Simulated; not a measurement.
# C₇H₁₄: a spread of methods and bases

How do the results and run time of C₇H₁₄ respond when the settings are drawn wide?

The runs use an electronic-structure code, Gaussian basis; the settings change from run to run.

**1. The relaxed structure**

The structure was relaxed beforehand with PBE0-D4 in a triple-zeta def2 set.

SMILES `C=C(C)CC(C)C`, 21 atoms, charge 0, spin multiplicity 1.

Atoms are counted from 1 here; the program's logs count them from 0.

Bond lengths: C1–C2 1.329 Å, C1–H8 1.084 Å, C1–H9 1.085 Å, C2–C3 1.495 Å, C2–C4 1.507 Å, C3–H10 1.094 Å, C3–H11 1.091 Å, C3–H12 1.095 Å, C4–C5 1.534 Å, C4–H13 1.095 Å, C4–H14 1.097 Å, C5–C6 1.521 Å, C5–C7 1.521 Å, C5–H15 1.097 Å, C6–H16 1.093 Å, C6–H17 1.093 Å, C6–H18 1.095 Å, C7–H19 1.093 Å and more. Angles: C2–C1–H8 121.6°, C2–C1–H9 121.5°, H8–C1–H9 116.9°, C1–C2–C3 121.9°, C1–C2–C4 121.3°, C3–C2–C4 116.8°, C2–C3–H10 111.2°, C2–C3–H11 111.9°, C2–C3–H12 110.3°, H10–C3–H11 108.6°, H10–C3–H12 106.4°, H11–C3–H12 108.3°, C2–C4–C5 114.3°, C2–C4–H13 109.4°, C2–C4–H14 109.7°, C5–C4–H13 108.2°, C5–C4–H14 108.5°, H13–C4–H14 106.5° and more.

**2. BHLYP/6-31G***

Options: atoms shaken by 0.08 Å, high accuracy.

Contents of in.yaml:

```yaml
crystal:
  periodic: [false, false, false]
  atoms:
    - {symbol: C, position_ang: [0.527557, -2.161395, -1.031880]}
    - {symbol: C, position_ang: [0.451684, -0.706566, -1.196422]}
    - {symbol: C, position_ang: [1.695580, 0.008266, -1.409390]}
    - {symbol: C, position_ang: [-0.666295, 0.156076, -0.602994]}
    - {symbol: C, position_ang: [-0.661964, -0.028008, 0.791853]}
    - {symbol: C, position_ang: [-1.982044, 1.000254, 1.253836]}
    - {symbol: C, position_ang: [0.518226, 0.763897, 1.630651]}
    - {symbol: H, position_ang: [1.323255, -2.655093, -1.378555]}
    - {symbol: H, position_ang: [-0.334731, -2.669454, -0.886281]}
    - {symbol: H, position_ang: [2.152173, 0.615581, -0.822906]}
    - {symbol: H, position_ang: [2.615603, -0.616098, -1.938398]}
    - {symbol: H, position_ang: [1.320311, 0.618371, -2.542342]}
    - {symbol: H, position_ang: [-1.555978, -0.325360, -1.007952]}
    - {symbol: H, position_ang: [-0.480800, 1.187837, -0.925673]}
    - {symbol: H, position_ang: [-1.005999, -0.960848, 1.266522]}
    - {symbol: H, position_ang: [-2.895446, 0.398494, 0.709762]}
    - {symbol: H, position_ang: [-2.226487, 0.889334, 2.186064]}
    - {symbol: H, position_ang: [-1.850927, 1.991329, 0.884439]}
    - {symbol: H, position_ang: [0.361996, 0.749505, 2.542679]}
    - {symbol: H, position_ang: [1.426612, 0.116066, 1.262222]}
    - {symbol: H, position_ang: [0.656886, 1.758242, 1.227386]}
basis:
  gaussian: {orbitals: "6-31G*"}
hamiltonian: {xc: {name: BHLYP}}
accuracy: high
output: {forces: true}
```

Launch:

```console
$ dft run in.yaml --threads 2 --pin off --events-out ev --progress --plain --max-ram 32768MiB --backend cpu
```

Standard output:

```text
Functional definition: BHLYP
  name "BHLYP"
  cite "Becke, J. Chem. Phys. 98, 1372 (1993) doi:10.1063/1.464304"
  cite "Becke, Phys. Rev. A 38, 3098 (1988) doi:10.1103/PhysRevA.38.3098"
  cite "Lee, Yang & Parr, Phys. Rev. B 37, 785 (1988) doi:10.1103/PhysRevB.37.785"
  parameter a = 0.5
  exchange = (1 - a)*b88_x + a*exact_x
  correlation = lyp_c
3379 factors; integrals over basis functions are off by at most 1.4e-8 eV
mean field evaluation 1: about -7469.7998 eV, gradient 5.3e1 eV
mean field evaluation 2: about -7472.4713 eV, gradient 4.2e1 eV
mean field evaluation 4: about -7476.7074 eV, gradient 3.4e0 eV
mean field evaluation 8: about -7476.7273 eV, gradient 4.4e-2 eV
mean field evaluation 16: about -7476.7273 eV, gradient 1.2e-5 eV
mean field -7476.72732048 eV, -274.7646611199 hartree, gradient 1.6e-8 eV, S^2 0.000000; 0 other end points of the search recorded, 0 dependent functions left out
the calculation of the forces begins
reference -7476.72735148 eV, -274.7646622591 hartree; 28, 28 occupied and 105, 105 virtual orbitals, 3379 factors
Total energy: -7476.72735148 eV, -274.7646622591 hartree
Atom 0 at     0.527557    -2.161395    -1.031880 Å, force    -1.692999     8.885356    -0.926278 eV/Å
Atom 1 at     0.451684    -0.706566    -1.196422 Å, force     1.290275    -5.856795     3.229451 eV/Å
Atom 2 at     1.695580     0.008266    -1.409390 Å, force    -0.324890    -3.629058   -11.626307 eV/Å
Atom 3 at    -0.666295     0.156076    -0.602994 Å, force     1.432388    -2.588936    -4.373537 eV/Å
Atom 4 at    -0.661964    -0.028008     0.791853 Å, force    -2.808763     5.721752     7.480232 eV/Å
Atom 5 at    -1.982044     1.000254     1.253836 Å, force     0.008666    -4.718526    -7.317071 eV/Å
Atom 6 at     0.518226     0.763897     1.630651 Å, force     2.309906    -3.952388   -12.225334 eV/Å
Atom 7 at     1.323255    -2.655093    -1.378555 Å, force     3.128327    -1.740274    -0.994269 eV/Å
Atom 8 at    -0.334731    -2.669454    -0.886281 Å, force    -2.553337    -1.659398     0.648100 eV/Å
Atom 9 at     2.152173     0.615581    -0.822906 Å, force     2.032283     4.370833     4.319287 eV/Å
Atom 10 at     2.615603    -0.616098    -1.938398 Å, force    -2.597352     1.029200     1.761055 eV/Å
Atom 11 at     1.320311     0.618371    -2.542342 Å, force     1.561352    -0.826833     3.449534 eV/Å
Atom 12 at    -1.555978    -0.325360    -1.007952 Å, force    -0.456642     0.952988    -0.148386 eV/Å
Atom 13 at    -0.480800     1.187837    -0.925673 Å, force    -0.659619    -0.339598     0.160961 eV/Å
Atom 14 at    -1.005999    -0.960848     1.266522 Å, force     1.003787     0.150379    -0.843189 eV/Å
Atom 15 at    -2.895446     0.398494     0.709762 Å, force     1.911838     2.208187     0.992036 eV/Å
Atom 16 at    -2.226487     0.889334     2.186064 Å, force    -0.859391    -0.023206     5.784855 eV/Å
Atom 17 at    -1.850927     1.991329     0.884439 Å, force    -0.097117     0.544572    -0.088032 eV/Å
Atom 18 at     0.361996     0.749505     2.542679 Å, force    -1.332568    -0.289377     9.000672 eV/Å
Atom 19 at     1.426612     0.116066     1.262222 Å, force    -1.104424     1.645428     1.692431 eV/Å
Atom 20 at     0.656886     1.758242     1.227386 Å, force    -0.191720     0.115694     0.023792 eV/Å
Dipole moment:     0.005497     0.085556     0.066247 e Å
```

Run time: 14 s. Hardware: 2 threads of AMD EPYC 7R13, shared host.

Largest force 13.054 eV/Å, dipole 0.52 D.

**3. B97M-V/6-31G**

Options: the search for lower states set to off.

Contents of in.yaml:

```yaml
crystal:
  periodic: [false, false, false]
  atoms:
    - {symbol: C, position_ang: [0.526766, -2.087198, -1.129215]}
    - {symbol: C, position_ang: [0.571543, -0.758580, -1.134605]}
    - {symbol: C, position_ang: [1.774250, -0.009644, -1.613134]}
    - {symbol: C, position_ang: [-0.595046, 0.065469, -0.654141]}
    - {symbol: C, position_ang: [-0.740548, 0.124977, 0.871281]}
    - {symbol: C, position_ang: [-1.973602, 0.931147, 1.248756]}
    - {symbol: C, position_ang: [0.501199, 0.680712, 1.550533]}
    - {symbol: H, position_ang: [1.371034, -2.685584, -1.453620]}
    - {symbol: H, position_ang: [-0.358322, -2.622822, -0.801165]}
    - {symbol: H, position_ang: [2.139725, 0.682012, -0.847777]}
    - {symbol: H, position_ang: [2.587544, -0.681681, -1.890872]}
    - {symbol: H, position_ang: [1.519546, 0.601849, -2.485559]}
    - {symbol: H, position_ang: [-1.522429, -0.341147, -1.069769]}
    - {symbol: H, position_ang: [-0.505587, 1.089583, -1.036201]}
    - {symbol: H, position_ang: [-0.880743, -0.905752, 1.219995]}
    - {symbol: H, position_ang: [-2.876353, 0.520662, 0.788704]}
    - {symbol: H, position_ang: [-2.122447, 0.942596, 2.331490]}
    - {symbol: H, position_ang: [-1.874047, 1.969811, 0.917193]}
    - {symbol: H, position_ang: [0.367765, 0.716936, 2.634694]}
    - {symbol: H, position_ang: [1.380315, 0.066425, 1.344623]}
    - {symbol: H, position_ang: [0.709455, 1.700209, 1.208810]}
basis:
  gaussian: {orbitals: 6-31G}
hamiltonian: {xc: {name: B97M-V}}
scf: {lower_state_search: off}
```

Same command.

Standard output:

```text
Functional definition: B97M-V
  name "B97M-V"
  cite "Mardirossian & Head-Gordon, J. Chem. Phys. 142, 074111 (2015) doi:10.1063/1.4907719"
  cite "Becke, J. Chem. Phys. 107, 8554 (1997) doi:10.1063/1.475007"
  cite "Vydrov & Van Voorhis, J. Chem. Phys. 133, 244103 (2010) doi:10.1063/1.3521275"
  # Of w^i u^j: cxij and so on, Table III.
  parameter cx00 = 1.000
  parameter cx01 = 1.308
  parameter cx02 = 1.901
  parameter cx10 = 0.416
  parameter cx11 = 3.070
  parameter css00 = 1.000
  parameter css02 = -1.855
  parameter css10 = -5.668
  parameter css32 = -20.497
  parameter css42 = -20.364
  parameter cos00 = 1.000
  parameter cos01 = 1.573
  parameter cos03 = -6.298
  parameter cos10 = 2.535
  parameter cos32 = -6.427
  parameter b = 6.0
  parameter c = 0.01
  gx(w, u) = cx00 + cx01*u + cx02*u^2 + (cx10 + cx11*u)*w
  gss(w, u) = css00 + css02*u^2 + css10*w + (css32*w^3 + css42*w^4)*u^2
  gos(w, u) = cos00 + cos01*u + cos03*u^3 + cos10*w + cos32*w^3*u^2
  exchange = spin_sum(e_x_unif_s*gx(b97_w, b97_u_x))
  correlation = spin_sum(e_c_pw_mod_same_spin*gss(b97_w, b97_u_same))
      + integral(e_c_pw_mod_opposite_spin*gos(b97_w_opposite, b97_u_opposite)) + vv10(b, c)
these checks for a lower state are left out or cut short: stability, starts, cluster_reference, orbital_swaps, neighbouring_geometries, increment
1337 factors; integrals over basis functions are off by at most 2.4e-4 eV
mean field evaluation 1: about -7474.7294 eV, gradient 6.5e1 eV
mean field evaluation 2: about -7468.6746 eV, gradient 7.9e1 eV
mean field evaluation 4: about -7485.8869 eV, gradient 5.1e0 eV
mean field evaluation 8: about -7485.9104 eV, gradient 4.0e-2 eV
mean field evaluation 16: about -7485.9104 eV, gradient 3.9e-6 eV
mean field -7485.91044728 eV, -275.1021348051 hartree, gradient 3.9e-6 eV, S^2 0.000000; 0 other end points of the search recorded, 0 dependent functions left out
reference -7485.91049452 eV, -275.1021365414 hartree; 28, 28 occupied and 63, 63 virtual orbitals, 1337 factors
Total energy: -7485.91049452 eV, -275.1021365414 hartree
Checks for a lower state left out: stability, starts, cluster_reference, orbital_swaps, neighbouring_geometries, increment
```

It took 3.7 s on 2 threads of AMD EPYC 7R13, shared host.

**4. PBEsol/6-31++G****

This run has D3(BJ) with three-body dispersion.

Edit in.yaml of step 3 so:

```diff
@@ -25,4 +25,3 @@
 basis:
-  gaussian: {orbitals: 6-31G}
-hamiltonian: {xc: {name: B97M-V}}
-scf: {lower_state_search: off}
+  gaussian: {orbitals: "6-31++G**"}
+hamiltonian: {xc: {name: PBEsol}, dispersion: d3bjatm}
```

The command is unchanged.

Standard output:

```text
Functional definition: PBEsol
  name "PBEsol"
  cite "Perdew et al., Phys. Rev. Lett. 100, 136406 (2008) doi:10.1103/PhysRevLett.100.136406"
  cite "Perdew, Burke & Ernzerhof, Phys. Rev. Lett. 77, 3865 (1996) doi:10.1103/PhysRevLett.77.3865"
  parent pbesol
  exchange = pbesol_x
  correlation = pbesol_c
2226 factors; their error is unknown
mean field evaluation 1: about -7413.6630 eV, gradient 1.1e2 eV
mean field evaluation 2: about -7285.1139 eV, gradient 2.4e2 eV
mean field evaluation 4: about -7441.4784 eV, gradient 3.3e1 eV
mean field evaluation 8: about -7444.2033 eV, gradient 2.1e-1 eV
mean field evaluation 16: about -7444.0599 eV, gradient 4.4e-4 eV
mean field -7444.05989319 eV, -273.5641553098 hartree, gradient 4.1e-5 eV, S^2 0.000000; 0 other end points of the search recorded, 0 dependent functions left out
reference -7444.05999965 eV, -273.5641592222 hartree; 28, 28 occupied and 189, 189 virtual orbitals, 2226 factors
Total energy: -7444.25760506 eV, -273.5714210870 hartree
```

Run time: 5 s. Hardware: 2 threads of AMD EPYC 7R13, shared host.

**5. r2SCAN0/def2-TZVP**

Options: unrestricted orbitals, D3(BJ) with three-body dispersion.

Edit in.yaml of step 4 so:

```diff
@@ -25,3 +25,4 @@
 basis:
-  gaussian: {orbitals: "6-31++G**"}
-hamiltonian: {xc: {name: PBEsol}, dispersion: d3bjatm}
+  gaussian: {orbitals: def2-TZVP}
+magnetization: {spin_polarized: true, initial_magnetization: 0}
+hamiltonian: {xc: {name: r2SCAN0}, dispersion: d3bjatm}
```

Launch:

```console
$ dft run in.yaml --threads 2 --pin off --events-out ev --progress --plain --max-ram 32768MiB --backend cuda --devices 0, --max-vram 18GiB
```

Standard output:

```text
Functional definition: r2SCAN0
  name "r2SCAN0"
  cite "Bursch, Neugebauer, Ehlert & Grimme, J. Chem. Phys. 156, 134105 (2022) doi:10.1063/5.0086040"
  cite "Furness, Kaplan, Ning, Perdew & Sun, J. Phys. Chem. Lett. 11, 8208 (2020) doi:10.1021/acs.jpclett.0c02405"
  cite "Furness, Kaplan, Ning, Perdew & Sun, J. Phys. Chem. Lett. 11, 9248 (2020) doi:10.1021/acs.jpclett.0c03077"
  parent r2scan
  parameter a = 0.25
  parameter k0 = 0.174
  parameter k1 = 0.065
  parameter a1 = 4.9479
  exchange = (1 - a)*r2scan_x(k0 = k0, k1 = k1, a1 = a1) + a*exact_x
  correlation = r2scan_c
1876 factors; their error is unknown
mean field evaluation 1: about -7470.1461 eV, gradient 5.5e1 eV
mean field evaluation 2: about -7467.6768 eV, gradient 5.8e1 eV
mean field evaluation 4: about -7484.7278 eV, gradient 3.7e0 eV
mean field evaluation 8: about -7484.7963 eV, gradient 5.0e-2 eV
mean field evaluation 16: about -7484.7627 eV, gradient 3.8e-4 eV
mean field -7484.76269822 eV, -275.0599558053 hartree, gradient 4.4e-5 eV, S^2 0.000000; 0 other end points of the search recorded, 0 dependent functions left out
reference -7484.76271191 eV, -275.0599563083 hartree; 28, 28 occupied and 273, 273 virtual orbitals, 1876 factors
Total energy: -7484.93154561 eV, -275.0661608323 hartree
```

Wall time 3.3 s (1 × H100 (card shared with other runs) with 2 threads of AMD EPYC 7R13, shared host).

⟨S²⟩ 0.000.

**6. CAM-B3LYP/def2-SVPD**

Set apart from the defaults: a grid of angular degree 23.

Edit in.yaml of step 5 so:

```diff
@@ -25,4 +25,4 @@
 basis:
-  gaussian: {orbitals: def2-TZVP}
-magnetization: {spin_polarized: true, initial_magnetization: 0}
-hamiltonian: {xc: {name: r2SCAN0}, dispersion: d3bjatm}
+  gaussian: {orbitals: def2-SVPD, final_grid: {core_spheres: 8, valence_spheres: 7, degree: 23}}
+hamiltonian: {xc: {name: CAM-B3LYP}}
+output: {forces: true}
```

Launch:

```console
$ dft run in.yaml --threads 2 --pin off --events-out ev --progress --plain --max-ram 32768MiB --backend cpu
```

Standard output:

```text
Functional definition: CAM-B3LYP
  name "CAM-B3LYP"
  cite "Yanai, Tew & Handy, Chem. Phys. Lett. 393, 51 (2004) doi:10.1016/j.cplett.2004.06.011"
  cite "Iikura, Tsuneda, Yanai & Hirao, J. Chem. Phys. 115, 3540 (2001) doi:10.1063/1.1383587"
  cite "Becke, Phys. Rev. A 38, 3098 (1988) doi:10.1103/PhysRevA.38.3098"
  cite "Lee, Yang & Parr, Phys. Rev. B 37, 785 (1988) doi:10.1103/PhysRevB.37.785"
  cite "Vosko, Wilk & Nusair, Can. J. Phys. 58, 1200 (1980) doi:10.1139/p80-159"
  parameter alpha = 0.19
  parameter beta = 0.46
  parameter omega = 0.33/bohr
  parameter ac = 0.81
  # Exact exchange under (alpha + beta erf(omega r))/r, Becke's under what is left of 1/r.
  exchange = (1 - alpha - beta)*b88_x + beta*b88_x_sr(omega) + alpha*exact_x + beta*exact_x_lr(omega)
  correlation = (1 - ac)*vwn5_c + ac*lyp_c
2079 factors; their error is unknown
854 factors; integrals over basis functions are off by at most 3.5e-6 eV
mean field evaluation 1: about -7469.0233 eV, gradient 6.0e1 eV
mean field evaluation 2: about -7471.1762 eV, gradient 5.2e1 eV
mean field evaluation 4: about -7477.8729 eV, gradient 2.6e0 eV
mean field evaluation 8: about -7477.8850 eV, gradient 2.9e-2 eV
mean field evaluation 16: about -7477.7981 eV, gradient 1.2e-4 eV
mean field -7477.79808058 eV, -274.8040108277 hartree, gradient 2.0e-5 eV, S^2 0.000000; 0 other end points of the search recorded, 0 dependent functions left out
the calculation of the forces begins
reference -7477.79821991 eV, -274.8040159482 hartree; 28, 28 occupied and 224, 224 virtual orbitals, 2079 factors
Total energy: -7477.79821991 eV, -274.8040159482 hartree
Atom 0 at     0.526766    -2.087198    -1.129215 Å, force    -0.007034    -0.117037    -0.011065 eV/Å
Atom 1 at     0.571543    -0.758580    -1.134605 Å, force     0.013527     0.078276    -0.000188 eV/Å
Atom 2 at     1.774250    -0.009644    -1.613134 Å, force     0.031956     0.019240    -0.013312 eV/Å
Atom 3 at    -0.595046     0.065469    -0.654141 Å, force    -0.004213    -0.018116     0.036992 eV/Å
Atom 4 at    -0.740548     0.124977     0.871281 Å, force    -0.000521     0.085566    -0.044851 eV/Å
Atom 5 at    -1.973602     0.931147     1.248756 Å, force    -0.003027    -0.038417     0.014876 eV/Å
Atom 6 at     0.501199     0.680712     1.550533 Å, force     0.015958    -0.027693     0.018211 eV/Å
Atom 7 at     1.371034    -2.685584    -1.453620 Å, force     0.164981    -0.118546    -0.068670 eV/Å
Atom 8 at    -0.358322    -2.622822    -0.801165 Å, force    -0.183193    -0.105020     0.068706 eV/Å
Atom 9 at     2.139725     0.682012    -0.847777 Å, force     0.061189     0.112720     0.122351 eV/Å
Atom 10 at     2.587544    -0.681681    -1.890872 Å, force     0.147295    -0.112306    -0.050612 eV/Å
Atom 11 at     1.519546     0.601849    -2.485559 Å, force    -0.046853     0.102783    -0.149053 eV/Å
Atom 12 at    -1.522429    -0.341147    -1.069769 Å, force    -0.134360    -0.055543    -0.071087 eV/Å
Atom 13 at    -0.505587     1.089583    -1.036201 Å, force    -0.003132     0.157433    -0.062584 eV/Å
Atom 14 at    -0.880743    -0.905752     1.219995 Å, force    -0.030604    -0.141843     0.063967 eV/Å
Atom 15 at    -2.876353     0.520662     0.788704 Å, force    -0.158037    -0.071878    -0.074699 eV/Å
Atom 16 at    -2.122447     0.942596     2.331490 Å, force    -0.027318    -0.000755     0.177503 eV/Å
Atom 17 at    -1.874047     1.969811     0.917193 Å, force     0.011758     0.180083    -0.052512 eV/Å
Atom 18 at     0.367765     0.716936     2.634694 Å, force    -0.020428     0.000181     0.172431 eV/Å
Atom 19 at     1.380315     0.066425     1.344623 Å, force     0.141816    -0.097993    -0.019999 eV/Å
Atom 20 at     0.709455     1.700209     1.208810 Å, force     0.030241     0.168864    -0.056406 eV/Å
Dipole moment:    -0.007192     0.085656     0.022497 e Å
```

Wall time 11 s (2 threads of AMD EPYC 7R13, shared host); peak memory 1.3 GiB.

Largest force 0.222 eV/Å, dipole 0.43 D.

**7. CAM-B3LYP/aug-cc-pVTZ**

Options: D3(BJ) with three-body dispersion.

Edit in.yaml of step 6 so:

```diff
@@ -25,4 +25,4 @@
 basis:
-  gaussian: {orbitals: def2-SVPD, final_grid: {core_spheres: 8, valence_spheres: 7, degree: 23}}
-hamiltonian: {xc: {name: CAM-B3LYP}}
+  gaussian: {orbitals: aug-cc-pVTZ}
+hamiltonian: {xc: {name: CAM-B3LYP}, dispersion: d3bjatm}
 output: {forces: true}
```

Launch:

```console
$ dft run in.yaml --threads 2 --pin off --events-out ev --progress --plain --max-ram 32768MiB --backend cuda --devices 0, --max-vram 18GiB
```

Standard output:

```text
Functional definition: CAM-B3LYP
  name "CAM-B3LYP"
  cite "Yanai, Tew & Handy, Chem. Phys. Lett. 393, 51 (2004) doi:10.1016/j.cplett.2004.06.011"
  cite "Iikura, Tsuneda, Yanai & Hirao, J. Chem. Phys. 115, 3540 (2001) doi:10.1063/1.1383587"
  cite "Becke, Phys. Rev. A 38, 3098 (1988) doi:10.1103/PhysRevA.38.3098"
  cite "Lee, Yang & Parr, Phys. Rev. B 37, 785 (1988) doi:10.1103/PhysRevB.37.785"
  cite "Vosko, Wilk & Nusair, Can. J. Phys. 58, 1200 (1980) doi:10.1139/p80-159"
  parameter alpha = 0.19
  parameter beta = 0.46
  parameter omega = 0.33/bohr
  parameter ac = 0.81
  # Exact exchange under (alpha + beta erf(omega r))/r, Becke's under what is left of 1/r.
  exchange = (1 - alpha - beta)*b88_x + beta*b88_x_sr(omega) + alpha*exact_x + beta*exact_x_lr(omega)
  correlation = (1 - ac)*vwn5_c + ac*lyp_c
2275 factors; their error is unknown
1015 factors; integrals over basis functions are off by at most 2.5e-5 eV
mean field evaluation 1: about -7470.4250 eV, gradient 8.1e1 eV
mean field evaluation 2: about -7471.5768 eV, gradient 7.6e1 eV
mean field evaluation 4: about -7485.6235 eV, gradient 4.5e0 eV
mean field evaluation 8: about -7485.6676 eV, gradient 4.6e-2 eV
mean field evaluation 16: about -7485.6146 eV, gradient 7.4e-5 eV
mean field -7485.61456051 eV, -275.0912611671 hartree, gradient 9.7e-6 eV, S^2 0.000000; 0 other end points of the search recorded, 0 dependent functions left out
the calculation of the forces begins
reference -7485.61475225 eV, -275.0912682131 hartree; 28, 28 occupied and 616, 616 virtual orbitals, 2275 factors
Total energy: -7485.99499103 eV, -275.1052417305 hartree
Atom 0 at     0.526766    -2.087198    -1.129215 Å, force     0.010399     0.168778    -0.007970 eV/Å
Atom 1 at     0.571543    -0.758580    -1.134605 Å, force    -0.027187    -0.345904    -0.008551 eV/Å
Atom 2 at     1.774250    -0.009644    -1.613134 Å, force     0.136424     0.106634    -0.053681 eV/Å
Atom 3 at    -0.595046     0.065469    -0.654141 Å, force    -0.116967     0.072086    -0.082550 eV/Å
Atom 4 at    -0.740548     0.124977     0.871281 Å, force    -0.025082    -0.135835     0.025170 eV/Å
Atom 5 at    -1.973602     0.931147     1.248756 Å, force    -0.117579     0.071059     0.045544 eV/Å
Atom 6 at     0.501199     0.680712     1.550533 Å, force     0.122913     0.046491     0.075440 eV/Å
Atom 7 at     1.371034    -2.685584    -1.453620 Å, force    -0.085532     0.062248     0.032744 eV/Å
Atom 8 at    -0.358322    -2.622822    -0.801165 Å, force     0.086735     0.057090    -0.031921 eV/Å
Atom 9 at     2.139725     0.682012    -0.847777 Å, force    -0.034027    -0.076496    -0.075536 eV/Å
Atom 10 at     2.587544    -0.681681    -1.890872 Å, force    -0.073705     0.063364     0.025574 eV/Å
Atom 11 at     1.519546     0.601849    -2.485559 Å, force     0.024011    -0.064848     0.081521 eV/Å
Atom 12 at    -1.522429    -0.341147    -1.069769 Å, force     0.100053     0.043076     0.042265 eV/Å
Atom 13 at    -0.505587     1.089583    -1.036201 Å, force    -0.008102    -0.102720     0.036993 eV/Å
Atom 14 at    -0.880743    -0.905752     1.219995 Å, force     0.010707     0.118772    -0.033579 eV/Å
Atom 15 at    -2.876353     0.520662     0.788704 Å, force     0.083746     0.036967     0.042891 eV/Å
Atom 16 at    -2.122447     0.942596     2.331490 Å, force     0.011733    -0.001264    -0.099080 eV/Å
Atom 17 at    -1.874047     1.969811     0.917193 Å, force    -0.008176    -0.091599     0.029184 eV/Å
Atom 18 at     0.367765     0.716936     2.634694 Å, force     0.012234    -0.003418    -0.099716 eV/Å
Atom 19 at     1.380315     0.066425     1.344623 Å, force    -0.085616     0.068405     0.026260 eV/Å
Atom 20 at     0.709455     1.700209     1.208810 Å, force    -0.016983    -0.092886     0.028996 eV/Å
Dipole moment:    -0.007286     0.087575     0.023725 e Å
```

Run time: 9.5 s. Hardware: 1 × H100 (card shared with other runs) with 2 threads of AMD EPYC 7R13, shared host; peak host memory 1.4 GiB.

Largest force 0.347 eV/Å, dipole 0.44 D.

(Continued in part 2 of 2.)
